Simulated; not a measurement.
# ZrHCl+ (quartet): trial inputs and their diagnosis

2 inputs are run for ZrHCl+ (quartet) as typed; the log has to tell whether the result can be used and what must change.

Method: the settings change from run to run; program: unnamed code, Gaussian basis.

27 further runs of the same task are left out: 9 for a known fault of the program, 6 that didn't finish, 12 set aside as unsound or not needed.

## (1) What is computed

The geometry is a PBE0/def2-TZVP stationary point (not a proven minimum) of the parent state, kept for this charge and spin. No spin-orbit coupling is included. Elements past krypton take def2 core potentials.

3 atoms, charge 1, spin multiplicity 4.

Atoms are counted from 1 here; the program's logs count them from 0.

Bond lengths: Zr1–Cl2 2.379 Å, Zr1–H3 1.933 Å. Angles: Cl2–Zr1–H3 180.0°.

## (2) Input 1

Contents of in.yaml:

```yaml
crystal:
  periodic: [false, false, false]
  atoms:
    - {symbol: Zr, position_ang: [0.000000, 0.000000, 0.148733]}
    - {symbol: Cl, position_ang: [0.000000, 0.000000, -2.230367]}
    - {symbol: H, position_ang: [0.000000, 0.000000, 2.081633]}
basis:
  gaussian: {orbitals: def2-SVP}
total_charge: 1
correlation: {method: sc_nevpt2, electrons: outside_noble_gas, active_space: {window: {electrons: 5, orbitals: 5}}}
magnetization: {spin_polarized: true, initial_magnetization: 3}
```

Started as:

```console
$ dft run in.yaml --threads 1 --pin off --events-out ev --progress --plain --max-ram 2393MiB
```

Output:

```text
Error: invalid value for `correlation.active_space`: it starts from restricted Hartree–Fock orbitals; set hamiltonian.xc: hf without magnetization.spin_polarized
```

Wall time 0.03 s (1 thread of Arm Neoverse V2, shared host).

What is wrong: The run was refused. An active space is asked on unrestricted orbitals. To mend it, drop spin_polarized: true.

## (3) Input 2

Contents of in.yaml:

```yaml
crystal:
  periodic: [false, false, false]
  atoms:
    - {symbol: Zr, position_ang: [0.000000, 0.300000, -2.230367]}
    - {symbol: Cl, position_ang: [0.000000, 0.000000, -2.230367]}
    - {symbol: H, position_ang: [0.000000, 0.000000, 2.081633]}
basis:
  gaussian: {orbitals: def2-SVP}
total_charge: 1
magnetization: {spin_polarized: false, initial_magnetization: 3}
correlation: {active_space: {ras: {orbitals: [8, 3, 38], electrons: 19, max_holes: 2, max_particles: 2}, fixed_orbitals: true}}
scf: {lower_state_search: light}
```

Same command.

Output, shortened:

```text
Functional definition: HF
  name "HF"
  cite "Fock, Z. Phys. 61, 126 (1930) doi:10.1007/BF01340294"
  parent pbe
[...]
543 factors; integrals over basis functions are off by at most 5.4e-4 eV
[...]
a density is far from that of the atoms, so the factors are made again for it
636 factors; integrals over basis functions are off by at most 5.2e-4 eV
[...]
mean field -9162.48822608 eV, -336.7152317507 hartree, gradient 1.4e-6 eV, S^2 3.750000; 8 other end points of the search recorded, 0 dependent functions left out
reference -9162.48822608 eV, -336.7152317507 hartree; 16, 13 occupied and 38, 41 virtual orbitals, 636 factors
state -9168.08866666 eV, -336.9210441459 hartree
Total energy: -9168.08866666 eV, -336.9210441459 hartree
```

Run time: 37 s. Hardware: 1 thread of Arm Neoverse V2, shared host; peak memory 0.26 GiB.

What is wrong: The run converged, which proves nothing about the input. One atom lies on top of another. The shortest distance is 0.30 Å, against 1.93 Å in the geometry of step 1. Its energy belongs to another geometry. Fix: restore its position.

## (4) How the runs ended

```csv
input,level,ended,cause,time
1,"NEVPT2(5,5)/def2-SVP",refused,an active space is asked on unrestricted orbitals,0.03 s
2,CISD/def2-SVP,converged,one atom lies on top of another,37 s
```

1 refused, 1 converged. The input that converges on a wrong geometry or spin is the dangerous one: no error points at it, so geometry and ⟨S²⟩ have to be checked.
